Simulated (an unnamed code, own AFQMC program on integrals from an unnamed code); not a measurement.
# WC (singlet): quantum Monte Carlo beside coupled cluster, def2-SVP, part 2 of 3

Earlier steps stand in the parts before.

### 15 PBE0 (unrestricted)

in.yaml

```yaml
crystal:
  periodic: [false, false, false]
  atoms:
    - {symbol: W, position_ang: [0.000000, 0.000000, 0.000000]}
    - {symbol: C, position_ang: [0.000000, 0.000000, 1.708732]}
basis:
  gaussian: {orbitals: def2-TZVP}
magnetization: {spin_polarized: true, initial_magnetization: 0}
hamiltonian: {xc: {name: PBE0}}
output: {orbitals: {seedname: orbitals}}
```

Run with:

```console
$ dft run in.yaml --threads 1 --pin off --events-out ev --progress --plain --max-ram 8192MiB --backend cpu
```

What it wrote (excerpt; [...] marks lines left out):

```text
Functional definition: PBE0
  name "PBE0"
  cite "Adamo & Barone, J. Chem. Phys. 110, 6158 (1999) doi:10.1063/1.478522"
  cite "Perdew, Burke & Ernzerhof, Phys. Rev. Lett. 77, 3865 (1996) doi:10.1103/PhysRevLett.77.3865"
  parent pbe
[...]
580 factors; their error is unknown
[...]
mean field -2854.57288762 eV, -104.9036187210 hartree, gradient 1.5e-5 eV, S^2 0.949501; 12 other end points of the search recorded, 0 dependent functions left out
reference -2854.57291039 eV, -104.9036195577 hartree; 10, 10 occupied and 61, 61 virtual orbitals, 580 factors
Total energy: -2854.57291039 eV, -104.9036195577 hartree
```

Run time: 15 s. Hardware: 1 thread of AMD EPYC 7R13 (Zen 3), shared host; peak memory 1.6 GiB.

From the report: ⟨S²⟩ of the determinant 0.950 (pure singlet: 0.00). The determinant is far from a pure spin state, so its energy mixes those of several spin states (harmless only where they are near-degenerate, as at dissociation).

### 16 B3LYP (unrestricted)

in.yaml, as its differences from that of step 15:

```diff
@@ -8,3 +8,2 @@
 magnetization: {spin_polarized: true, initial_magnetization: 0}
-hamiltonian: {xc: {name: PBE0}}
-output: {orbitals: {seedname: orbitals}}
+hamiltonian: {xc: {name: B3LYP}}
```

Same command.

What it wrote (excerpt; [...] marks lines left out):

```text
Functional definition: B3LYP
  name "B3LYP"
  cite "Stephens, Devlin, Chabalowski & Frisch, J. Phys. Chem. 98, 11623 (1994) doi:10.1021/j100096a001"
  cite "Becke, Phys. Rev. A 38, 3098 (1988) doi:10.1103/PhysRevA.38.3098"
  cite "Lee, Yang & Parr, Phys. Rev. B 37, 785 (1988) doi:10.1103/PhysRevB.37.785"
  cite "Vosko, Wilk & Nusair, Can. J. Phys. 58, 1200 (1980) doi:10.1139/p80-159"
[...]
573 factors; their error is unknown
[...]
mean field -2857.01093199 eV, -104.9932151992 hartree, gradient 1.7e-5 eV, S^2 0.919627; 16 other end points of the search recorded, 0 dependent functions left out
reference -2857.01110760 eV, -104.9932216526 hartree; 10, 10 occupied and 61, 61 virtual orbitals, 573 factors
Total energy: -2857.01110760 eV, -104.9932216526 hartree
```

Run time: 18 s. Hardware: 1 thread of AMD EPYC 7R13 (Zen 3), shared host; peak memory 1.6 GiB.

From the report: ⟨S²⟩ of the determinant 0.920 (pure singlet: 0.00). The determinant is far from a pure spin state, so its energy mixes those of several spin states (harmless only where they are near-degenerate, as at dissociation).

### 17 wB97M-V (unrestricted)

in.yaml, as its differences from that of step 16:

```diff
@@ -8,2 +8,3 @@
 magnetization: {spin_polarized: true, initial_magnetization: 0}
-hamiltonian: {xc: {name: B3LYP}}
+hamiltonian: {xc: {name: wB97M-V}}
+output: {orbitals: {seedname: orbitals}}
```

Same command.

What it wrote (excerpt; [...] marks lines left out):

```text
Functional definition: wB97M-V
  name "wB97M-V"
  cite "Mardirossian & Head-Gordon, J. Chem. Phys. 144, 214110 (2016) doi:10.1063/1.4952647"
  cite "Becke, J. Chem. Phys. 107, 8554 (1997) doi:10.1063/1.475007"
  cite "Vydrov & Van Voorhis, J. Chem. Phys. 133, 244103 (2010) doi:10.1063/1.3521275"
  # Of w^i u^j: cxij and so on, Table III.
[...]
  gx(w, u) = 1 - cx + cx01*u + cx10*w
[...]
      + integral(e_c_pw_mod_opposite_spin*gos(b97_w_opposite, b97_u_opposite)) + vv10(b, c)
548 factors; their error is unknown
114 factors; integrals over basis functions are off by at most 2.2e-5 eV
[...]
mean field -2853.22816439 eV, -104.8542010539 hartree, gradient 5.9e-6 eV, S^2 0.848216; 8 other end points of the search recorded, 0 dependent functions left out
reference -2853.22819953 eV, -104.8542023452 hartree; 10, 10 occupied and 61, 61 virtual orbitals, 548 factors
Total energy: -2853.22819953 eV, -104.8542023452 hartree
```

It took 29 s on 1 thread of AMD EPYC 7R13 (Zen 3), shared host; peak memory 1.6 GiB.

From the report: ⟨S²⟩ of the determinant 0.848 (pure singlet: 0.00). The determinant is far from a pure spin state, so its energy mixes those of several spin states (harmless only where they are near-degenerate, as at dissociation).

### 18 B2PLYP (unrestricted)

in.yaml, as its differences from that of step 17:

```diff
@@ -8,3 +8,3 @@
 magnetization: {spin_polarized: true, initial_magnetization: 0}
-hamiltonian: {xc: {name: wB97M-V}}
-output: {orbitals: {seedname: orbitals}}
+hamiltonian: {xc: {name: B2PLYP}}
+correlation: {electrons: outside_noble_gas}
```

Launched as before.

What it wrote (excerpt; [...] marks lines left out):

```text
Functional definition: B2PLYP
  name "B2PLYP"
  cite "Grimme, J. Chem. Phys. 124, 034108 (2006) doi:10.1063/1.2148954"
  cite "Becke, Phys. Rev. A 38, 3098 (1988) doi:10.1103/PhysRevA.38.3098"
  cite "Lee, Yang & Parr, Phys. Rev. B 37, 785 (1988) doi:10.1103/PhysRevB.37.785"
[...]
568 factors; integrals over basis functions are off by at most 9.2e-4 eV
[...]
mean field -2846.92778685 eV, -104.6226664498 hartree, gradient 2.8e-6 eV, S^2 0.945260; 10 other end points of the search recorded, 0 dependent functions left out
5 core orbitals not correlated: weight in the atoms' cores, before any rotation towards them, 0.995 or more for the frozen orbitals, at most 0.003 for the correlated occupied ones
reference -2846.92789790 eV, -104.6226705306 hartree; 5, 5 occupied and 61, 61 virtual orbitals, 568 factors
second order -12.70937902 eV of doubles, -0.00000000 eV of singles
Total energy: -2850.35943023 eV, -104.7487770180 hartree
```

Wall time 11 s (1 thread of AMD EPYC 7R13 (Zen 3), shared host); peak memory 1.6 GiB.

From the report: ⟨S²⟩ of the determinant 0.945 (pure singlet: 0.00). The determinant is far from a pure spin state, so its energy mixes those of several spin states (harmless only where they are near-degenerate, as at dissociation).

### 19 Phaseless AFQMC, CISD trial on RHF

It reads the integrals that the CCSD(T) run on this determinant wrote.

Run with:

```console
$ afqmc ham --method phaseless --trial cisd --walkers 4000 --populations 20 --least-time 60 --time-step 0.005 --steps-per-block 50 --equilibration-blocks 40 --max-blocks 4000 --target-error 0.00019 --factor-cut 1e-05 --seed 125 --release-times 0.24,0.6,1.2,2,3,4.2 --release-step 0.04 --release-every 3 --taylor-order 6
```

What it wrote:

```text
orbitals 41  electrons 5 5  factors 343 of 465
reference energy -103.94235080 Eh
CCSD correlation -0.30420996 Eh in 15 cycles, weight of the determinant in the CISD state 0.7719
energy of the start -104.246541 Eh
 block  time / (1/Eh)  mean weight  energy / Eh
     1     0.250  0.9999  -104.241154
     2     0.500  0.9999  -104.244592
     3     0.750  1.0000  -104.249536
     4     1.000  1.0000  -104.253071
     5     1.250  1.0000  -104.255475
     6     1.500  0.9998  -104.257871
     7     1.750  1.0000  -104.259800
     8     2.000  0.9999  -104.261959
     9     2.250  1.0000  -104.263487
    10     2.500  1.0001  -104.265151
    15     3.750  1.0001  -104.263593
    22     5.500  0.9998  -104.272347
    29     7.250  1.0002  -104.274126
    36     9.000  0.9994  -104.270394
    43    10.750  1.0001  -104.272817
    50    12.500  0.9998  -104.271312
    57    14.250  1.0001  -104.271278
    64    16.000  1.0001  -104.273495
    71    17.750  1.0001  -104.268636
    78    19.500  1.0003  -104.274578
    85    21.250  1.0000  -104.271475
    92    23.000  0.9997  -104.269398
    99    24.750  0.9995  -104.270253
   106    26.500  1.0001  -104.271387
   113    28.250  1.0005  -104.270456
   120    30.000  1.0000  -104.271426
   127    31.750  1.0001  -104.273654
   134    33.500  1.0002  -104.273149
   141    35.250  0.9997  -104.271089
   148    37.000  1.0002  -104.272361
   155    38.750  0.9997  -104.267072
   162    40.500  0.9997  -104.269267
   169    42.250  0.9995  -104.268167
   176    44.000  1.0002  -104.272478
   183    45.750  0.9994  -104.271101
   190    47.500  0.9991  -104.267158
   197    49.250  1.0002  -104.269030
   204    51.000  0.9999  -104.271381
   211    52.750  1.0000  -104.270959
   218    54.500  1.0001  -104.265403
   225    56.250  1.0000  -104.270421
   232    58.000  0.9998  -104.273172
   239    59.750  1.0001  -104.271047
   246    61.500  1.0009  -104.273932
   253    63.250  1.0000  -104.268145
   260    65.000  1.0000  -104.271561
   267    66.750  1.0001  -104.270192
   274    68.500  1.0002  -104.268121
error from the spread of 20 populations
released: time / (1/Eh)  energy / Eh  error  mean overlap
  0.24  -104.272080  0.000323  0.9995
  0.60  -104.273490  0.000315  0.9971
  1.20  -104.274755  0.000244  0.9944
  2.00  -104.276343  0.000397  0.9905
  3.00  -104.275905  0.000738  0.9916
  4.20  -104.276267  0.000966  0.9962
energy -104.270652 +/- 0.000311 Eh
```

Hardware: 1 × NVIDIA H100 80GB HBM3 with 2 threads of AMD EPYC 7R13 (Zen 3), shared host.

Energy -2837.3490 ± 0.0085 eV. Caveats: constraint bias not in the error; error above the target; large difference.

### 20 Phaseless AFQMC, single-determinant trial on RHF

It reads the integrals that the CCSD(T) run on this determinant wrote.

Run with:

```console
$ afqmc ham --method phaseless --trial hf --walkers 4000 --populations 20 --least-time 40 --time-step 0.005 --steps-per-block 20 --equilibration-blocks 160 --max-blocks 4000 --target-error 0.0009500000000000001 --factor-cut 1e-05 --seed 8920 --taylor-order 6
```

What it wrote:

```text
orbitals 41  electrons 5 5  factors 343 of 465
reference energy -103.94235080 Eh
CCSD correlation -0.30420996 Eh in 15 cycles, weight of the determinant in the CISD state 0.7719
energy of the start -103.942351 Eh
 block  time / (1/Eh)  mean weight  energy / Eh
     1     0.100  1.0010  -103.998812
     2     0.200  1.0014  -104.042390
     3     0.300  1.0018  -104.076545
     4     0.400  1.0015  -104.102913
     5     0.500  1.0015  -104.125403
     6     0.600  1.0010  -104.143458
     7     0.700  1.0011  -104.160443
     8     0.800  1.0013  -104.175441
     9     0.900  1.0009  -104.180860
    10     1.000  1.0008  -104.189348
    16     1.600  1.0001  -104.215927
    31     3.100  0.9998  -104.248850
    46     4.600  1.0001  -104.255939
    61     6.100  0.9997  -104.259264
    76     7.600  0.9999  -104.270448
    91     9.100  0.9999  -104.271778
   106    10.600  0.9999  -104.260490
   121    12.100  0.9999  -104.275150
   136    13.600  1.0000  -104.272977
   151    15.100  1.0003  -104.261231
   166    16.600  1.0004  -104.278049
   181    18.100  1.0003  -104.268489
   196    19.600  0.9999  -104.267240
   211    21.100  0.9998  -104.270629
   226    22.600  0.9998  -104.263831
   241    24.100  0.9994  -104.261330
   256    25.600  1.0001  -104.258025
   271    27.100  1.0002  -104.258211
   286    28.600  1.0000  -104.252116
   301    30.100  1.0000  -104.259861
   316    31.600  1.0002  -104.270535
   331    33.100  1.0001  -104.247561
   346    34.600  0.9999  -104.253019
   361    36.100  0.9999  -104.260365
   376    37.600  1.0001  -104.269811
   391    39.100  0.9999  -104.266273
   406    40.600  1.0001  -104.274622
   421    42.100  1.0006  -104.274672
   436    43.600  0.9997  -104.263338
   451    45.100  1.0001  -104.261694
   466    46.600  1.0003  -104.268915
   481    48.100  1.0000  -104.274724
   496    49.600  0.9998  -104.264251
   511    51.100  0.9996  -104.251689
   526    52.600  1.0003  -104.253570
   541    54.100  1.0004  -104.270301
   556    55.600  0.9998  -104.252959
   571    57.100  0.9998  -104.276838
   586    58.600  1.0003  -104.262460
   601    60.100  0.9998  -104.268505
error from the spread of 20 populations
energy -104.263235 +/- 0.001359 Eh
```

Hardware: 1 × NVIDIA H100 80GB HBM3 with 2 threads of AMD EPYC 7R13 (Zen 3), shared host.

Energy -2837.1472 ± 0.0370 eV. Caveats: constraint bias not in the error; large difference.

### 21 Phaseless AFQMC, CISD trial on RHF (settings varied)

It reads the integrals that the CCSD(T) run on this determinant wrote.

Run with:

```console
$ afqmc ham --method phaseless --trial cisd --walkers 160 --populations 1 --least-time 40 --time-step 0.01 --steps-per-block 50 --equilibration-blocks 6 --max-blocks 80 --target-error 0.00076 --factor-cut 1e-05 --seed 8042 --release-times 0.2,0.4 --release-step 0.1 --release-every 2 --taylor-order 6
```

What it wrote:

```text
orbitals 41  electrons 5 5  factors 343 of 465
reference energy -103.94235080 Eh
CCSD correlation -0.30420996 Eh in 15 cycles, weight of the determinant in the CISD state 0.7719
energy of the start -104.246541 Eh
 block  time / (1/Eh)  mean weight  energy / Eh
     1     0.500  1.0017  -104.244315
     2     1.000  1.0010  -104.260719
     3     1.500  0.9997  -104.261598
     4     2.000  0.9995  -104.263234
     5     2.500  0.9979  -104.269962
     6     3.000  0.9972  -104.266772
     7     3.500  0.9994  -104.270945
     8     4.000  0.9991  -104.260577
     9     4.500  0.9990  -104.256512
    10     5.000  1.0008  -104.272964
    11     5.500  0.9960  -104.269672
    13     6.500  1.0013  -104.275316
    15     7.500  0.9988  -104.274057
    17     8.500  1.0005  -104.269505
    19     9.500  1.0011  -104.262770
    21    10.500  0.9994  -104.274425
    23    11.500  1.0006  -104.261297
    25    12.500  0.9974  -104.266550
    27    13.500  0.9993  -104.261612
    29    14.500  1.0003  -104.267428
    31    15.500  1.0023  -104.280482
    33    16.500  0.9966  -104.292739
    35    17.500  1.0013  -104.269452
    37    18.500  0.9987  -104.292646
    39    19.500  1.0017  -104.295442
    41    20.500  0.9988  -104.278096
    43    21.500  0.9972  -104.267136
    45    22.500  0.9994  -104.261666
    47    23.500  1.0016  -104.273087
    49    24.500  1.0008  -104.264182
    51    25.500  1.0027  -104.277019
    53    26.500  1.0008  -104.266611
    55    27.500  1.0005  -104.271340
    57    28.500  1.0015  -104.267373
    59    29.500  0.9990  -104.263531
    61    30.500  0.9992  -104.262953
    63    31.500  0.9969  -104.263834
    65    32.500  0.9955  -104.278493
    67    33.500  0.9971  -104.259369
    69    34.500  0.9996  -104.270267
    71    35.500  0.9911  -104.303072
    73    36.500  1.0032  -104.295817
    75    37.500  1.0003  -104.293997
    77    38.500  1.0037  -104.269594
    79    39.500  0.9993  -104.281069
    81    40.500  1.0023  -104.268040
    83    41.500  0.9997  -104.276555
    85    42.500  1.0014  -104.271738
blocks merged  error / Eh  count
     1  0.001359  80
     2  0.001512  40
     4  0.001631  20
     8  0.001880  10
released: time / (1/Eh)  energy / Eh  error  mean overlap
  0.20  -104.273182  0.002013  0.9898
  0.40  -104.274554  0.001970  0.9892
energy -104.272082 +/- 0.001631 Eh
```

1 × NVIDIA H100 80GB HBM3 with 2 threads of AMD EPYC 7R13 (Zen 3), shared host.

Energy -2837.3879 ± 0.0444 eV. Caveats: constraint bias not in the error; error above the target; large difference.

### 22 UHF

in.yaml

```yaml
crystal:
  periodic: [false, false, false]
  atoms:
    - {symbol: W, position_ang: [0.000000, 0.000000, 0.000000]}
    - {symbol: C, position_ang: [0.000000, 0.000000, 1.708732]}
basis:
  gaussian: {orbitals: def2-SVP}
magnetization: {spin_polarized: true, initial_magnetization: 0}
hamiltonian: {xc: hf}
output: {orbitals: {seedname: orbitals}}
```

Run with:

```console
$ dft run in.yaml --threads 1 --pin off --events-out ev --progress --plain --max-ram 24576MiB --backend cuda --devices 0, --max-vram 18GiB
```

What it wrote (excerpt; [...] marks lines left out):

```text
Functional definition: HF
  name "HF"
  cite "Fock, Z. Phys. 61, 126 (1930) doi:10.1007/BF01340294"
  parent pbe
[...]
465 factors; integrals over basis functions are off by at most 6.7e-4 eV
[...]
mean field -2830.13296648 eV, -104.0054681851 hartree, gradient 2.5e-6 eV, S^2 2.366708; 21 other end points of the search recorded, 0 dependent functions left out
reference -2830.13296648 eV, -104.0054681851 hartree; 10, 10 occupied and 36, 36 virtual orbitals, 465 factors
Total energy: -2830.13296648 eV, -104.0054681851 hartree
```

Run time: 8 s. Hardware: 1 × NVIDIA H100 80GB HBM3 with 1 thread of AMD EPYC 7R13 (Zen 3), shared host; peak host memory 1.6 GiB.

From the report: ⟨S²⟩ of the determinant 2.367 (pure singlet: 0.00). The determinant is far from a pure spin state, so its energy mixes those of several spin states (harmless only where they are near-degenerate, as at dissociation).

### 23 CCSD(T) on UHF

in.yaml, as its differences from that of step 22:

```diff
@@ -8,3 +8,2 @@
 magnetization: {spin_polarized: true, initial_magnetization: 0}
-hamiltonian: {xc: hf}
-output: {orbitals: {seedname: orbitals}}
+correlation: {method: ccsd_t, electrons: outside_noble_gas, hamiltonian_folder: ham}
```

The command is unchanged.

What it wrote (excerpt; [...] marks lines left out):

```text
Functional definition: HF
  name "HF"
  cite "Fock, Z. Phys. 61, 126 (1930) doi:10.1007/BF01340294"
  parent pbe
[...]
465 factors; integrals over basis functions are off by at most 6.7e-4 eV
[...]
mean field -2830.13296648 eV, -104.0054681851 hartree, gradient 2.3e-6 eV, S^2 2.366708; 42 other end points of the search recorded, 0 dependent functions left out
determinant -2830.13296648 eV, -104.0054681851 hartree, with singles and doubles -2836.91929395 eV, -104.2548611198 hartree
[...]
reference -2829.31832506 eV, -103.9755306650 hartree; 5, 5 occupied and 36, 36 virtual orbitals, 465 factors
second order -6.73727786 eV of doubles, -0.00000000 eV of singles
cycle   1  -7.81021887 eV  change    1.1e-6 eV  update   5.1e-6
perturbative correction -0.52012209 eV, -0.0191141341 hartree
WARN: the results are in doubt because among natural orbitals the method converges to other amplitudes
Total energy: -2837.64866601 eV, -104.2816650485 hartree
In doubt: among natural orbitals the method converges to other amplitudes
```

Wall time 16 s (1 × NVIDIA H100 80GB HBM3 with 1 thread of AMD EPYC 7R13 (Zen 3), shared host); peak host memory 1.6 GiB.

From the report: ⟨S²⟩ of the determinant 1.805 (pure singlet: 0.00); correlation -8.3303 eV; T1 0.145; largest double amplitude 0.16. The determinant is far from a pure spin state, so its energy mixes those of several spin states (harmless only where they are near-degenerate, as at dissociation). Mind the lines of doubt at the end of the log.

This run also writes the integrals to the folder ham.

### 24 CCSDT(Q) on UHF

in.yaml, as its differences from that of step 23:

```diff
@@ -8,2 +8,2 @@
 magnetization: {spin_polarized: true, initial_magnetization: 0}
-correlation: {method: ccsd_t, electrons: outside_noble_gas, hamiltonian_folder: ham}
+correlation: {method: ccsdt_q, electrons: outside_noble_gas}
```

Same command.

What it wrote (excerpt; [...] marks lines left out):

```text
Functional definition: HF
  name "HF"
  cite "Fock, Z. Phys. 61, 126 (1930) doi:10.1007/BF01340294"
  parent pbe
[...]
838 factors; integrals over basis functions are off by at most 1.4e-7 eV
[...]
mean field -2830.13301087 eV, -104.0054698163 hartree, gradient 1.9e-6 eV, S^2 2.366703; 44 other end points of the search recorded, 0 dependent functions left out
determinant -2830.13301087 eV, -104.0054698163 hartree, with singles and doubles -2836.91933958 eV, -104.2548627966 hartree
[...]
second order -6.73733811 eV of doubles, -0.00000000 eV of singles
cycle   1  -6.30889853 eV  change    4.3e-1 eV  update   2.0e-1
[...]
cycle  62  -8.46959524 eV  change   -1.5e-7 eV  update   1.3e-7
perturbative correction -0.17899927 eV, -0.0065781018 hartree
WARN: the results are in doubt because among natural orbitals full CI differs from the method by +0.883 eV
Total energy: -2837.96697333 eV, -104.2933626267 hartree
In doubt: among natural orbitals full CI differs from the method by +0.883 eV
```

Run time: 29 s. Hardware: 1 × NVIDIA H100 80GB HBM3 with 1 thread of AMD EPYC 7R13 (Zen 3), shared host; peak host memory 1.6 GiB.

From the report: ⟨S²⟩ of the determinant 1.805 (pure singlet: 0.00); correlation -8.6486 eV; T1 0.171; largest double amplitude 0.44. The determinant is far from a pure spin state, so its energy mixes those of several spin states (harmless only where they are near-degenerate, as at dissociation). The program marks this result as in doubt; its last lines say why.

### 25 CCSDTQ on UHF

in.yaml, as its differences from that of step 24:

```diff
@@ -8,2 +8,2 @@
 magnetization: {spin_polarized: true, initial_magnetization: 0}
-correlation: {method: ccsdt_q, electrons: outside_noble_gas}
+correlation: {method: ccsdtq, electrons: outside_noble_gas}
```

Same command.

What it wrote (excerpt; [...] marks lines left out):

```text
Functional definition: HF
  name "HF"
  cite "Fock, Z. Phys. 61, 126 (1930) doi:10.1007/BF01340294"
  parent pbe
[...]
838 factors; integrals over basis functions are off by at most 1.4e-7 eV
[...]
mean field -2830.13301087 eV, -104.0054698163 hartree, gradient 1.9e-6 eV, S^2 2.366703; 44 other end points of the search recorded, 0 dependent functions left out
determinant -2830.13301087 eV, -104.0054698163 hartree, with singles and doubles -2836.91933958 eV, -104.2548627966 hartree
[...]
reference -2829.31837882 eV, -103.9755326408 hartree; 5, 5 occupied and 36, 36 virtual orbitals, 838 factors
second order -6.73733811 eV of doubles, -0.00000000 eV of singles
cycle   1  -6.30889853 eV  change    4.3e-1 eV  update   2.0e-1
[...]
cycle  59  -8.56631503 eV  change   -9.2e-7 eV  update   8.3e-7
WARN: the results are in doubt because among natural orbitals full CI differs from the method by +0.885 eV
Total energy: -2837.88469385 eV, -104.2903389117 hartree
In doubt: among natural orbitals full CI differs from the method by +0.885 eV
```

Wall time 5.6 min (1 × NVIDIA H100 80GB HBM3 with 1 thread of AMD EPYC 7R13 (Zen 3), shared host); peak host memory 1.6 GiB.

From the report: ⟨S²⟩ of the determinant 1.805 (pure singlet: 0.00); correlation -8.5663 eV; T1 0.174; largest double amplitude 0.47. The determinant is far from a pure spin state, so its energy mixes those of several spin states (harmless only where they are near-degenerate, as at dissociation). Mind the lines of doubt at the end of the log.

[end of part 2 of 3]
